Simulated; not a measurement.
## SrMg under changes of volume

One of the cells (38.323 Å³/atom); the others are scaled copies at fixed shape and fractional positions:

```
Sr Mg
1.0
     4.14889    0.00000    0.00000
     0.00000    6.09171    0.00000
     0.00000    0.00000    6.06517
Sr Mg
2 2
Direct
  0.50000 0.50000 0.09577
  0.00000 0.00000 0.90423
  0.00000 0.50000 0.58569
  0.50000 0.00000 0.41431
```

The cell comes from a database or a generator and needn't be the stable form of this composition.

| Quantity | Value |
| --- | --- |
| Program | unnamed code |
| Functional | PBE |
| Potentials or basis | built-in PAW |
| Cutoff | 420 eV (not typed: the program's choice for these potentials) |
| k mesh | 7 × 5 × 5 |
| Occupations | fermi-dirac, width 0.05 eV |
| Spin | no spin polarisation |

```tsv
volume (Å³/atom)	energy over the lowest point (meV/atom)	pressure (GPa)	largest force (eV/Å)
36.023	?	?	?
36.790	2.78	0.7	0.060
37.556	0.55	0.3	0.046
38.323	0.00	0.0	0.049
39.089	1.00	-0.4	0.052
39.855	3.40	-0.6	0.054
40.622	7.08	-0.9	0.057
```

Q: What does the run at 36.023 Å³/atom give?

A: Energy over the lowest point 6.87 meV/atom; pressure 1.1 GPa; largest force 0.075 eV/Å.

Worked out: A Birch-Murnaghan fit of order 3 (a polynomial in V^(-2/3)) to the other rows has its minimum at 38.20 Å³/atom with B0 = V·E''(V) = 16.3 GPa and B' = 3.6 at fixed shape and positions, which overstates the stiffness. It gives 6.88 meV/atom at 36.023 Å³/atom, against the run's 6.87, and -dE/dV = 1.1 GPa, against 1.1.

Energies are extrapolated to zero smearing.

Time and hardware: 7 timed runs behind this (PBE single point; inputs of 4 atoms) took 6.7 to 10 s of wall time each (median 8.3 s), on 2 threads of Intel Xeon at 2.5 GHz (Skylake/Cascade Lake). Launch command: `dft run input.yaml --threads 2 --pin off --max-ram 5120MiB --backend cpu --events-out ev --progress --plain --runs-dir out`. The hosts were shared with other jobs. The program was a development build.
